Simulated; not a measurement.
Runs of the program on Ge2Sb2Te5. It takes space group P-3m1 (No. 164, trigonal). The conventional cell has a = 4.294 Å, b = 4.294 Å, c = 17.101 Å, α = 90.00°, β = 90.00°, γ = 120.00°. Te (site symmetry 3m) is surrounded by 3 Sb at 3.01 Å. Te (site symmetry 3m) has 3 Ge at 3.00 Å and 3 Sb at 3.20 Å as nearest neighbours. Te (site symmetry -3m) has 6 Ge at 3.04 Å as nearest neighbours. Sb (site symmetry 3m) is surrounded by 6 Te at 3.01 to 3.20 Å. Ge (site symmetry 3m) is surrounded by 6 Te at 3.00 to 3.04 Å. The cell comes from a database or a generator and needn't be the stable form of this composition.

| task | level | cell | k mesh | points for each segment of the path | gap on the mesh (eV) | pressure (GPa) | relaxed volume (Å³/atom) | largest force (eV/Å) |
| --- | --- | --- | --- | --- | --- | --- | --- | --- |
| relaxation of cell and atoms | PBEsol | relaxed | 5 × 5 × 2 | - | 0.24 | 0.0 | 29.11 | - |
| single point | PBE | strained by -1 % | 5 × 5 × 2 | - | 0.23 | (b) | - | (a) |
| relaxation of cell and atoms | revPBE | relaxed | 7 × 7 × 2 | - | 0.83 | 0.0 | 36.86 | 0.01 |
| band structure | BLYP | as given | 7 × 7 × 2 | 10 | 0.30 | 4.3 | - | 0.10 |
| relaxation of cell and atoms | PBE+D3(BJ) | relaxed | 7 × 7 × 2 | - | 0.12 | 0.0 | 29.04 | 0.01 |
| band structure | revPBE | as given | 7 × 7 × 2 | 10 | 0.27 | 1.3 | - | 0.09 |
| relaxation of cell and atoms | PBE | relaxed | 5 × 5 × 2 | - | 0.73 | 0.0 | 31.73 | - |
| relaxation of cell and atoms | RPBE | relaxed | 7 × 7 × 2 | - | 0.84 | 0.0 | 36.30 | - |

Alike in all rows: potentials or basis built-in PAW; no spin polarisation; cutoff (eV) 420; smearing fermi-dirac 0.05 eV.

Estimate the missing entries.

(a) 0.12; (b) 0.3.

Caveats: spin-orbit coupling is left out, which moves the levels of the heavy elements; odd divisions of the mesh miss points on the zone boundary, where band edges often lie, so the gap on the mesh can be too wide (some runs); the plane-wave basis is chosen anew once the cell has moved, so the energies of steps on either side of that aren't comparable (some runs); the PAW data sets come from PBE, with cores solved anew for the run's functional, which leaves a small shift of forces and pressure (some runs); this functional lacks dispersion, which binds the layers, so the pressure and a relaxed spacing across them are unreliable (some runs); the volume moved by over 15 % (some runs).

A k mesh can miss the band edges, and the runs leave out spin-orbit coupling on Ge, Sb, Te.

Time and hardware: 8 timed runs behind this (inputs of 9 atoms) took 11 s to 3.1 min of wall time each (median 37 s), on 4 threads of various Arm Neoverse processors. Of these: PBE single point, 11 s; PBEsol cell relaxation, 24 s; PBE cell relaxation, 37 s; PBE+D3(BJ) cell relaxation, 37 s; revPBE cell relaxation, 1.8 min; RPBE cell relaxation, 3.1 min. Launch command: `dft run input.yaml --threads 4 --pin off --max-ram 11264MiB --backend cpu --events-out ev --progress --plain --runs-dir out`. This isn't a like-for-like benchmark. The hosts were shared with other jobs. The program was a development build.
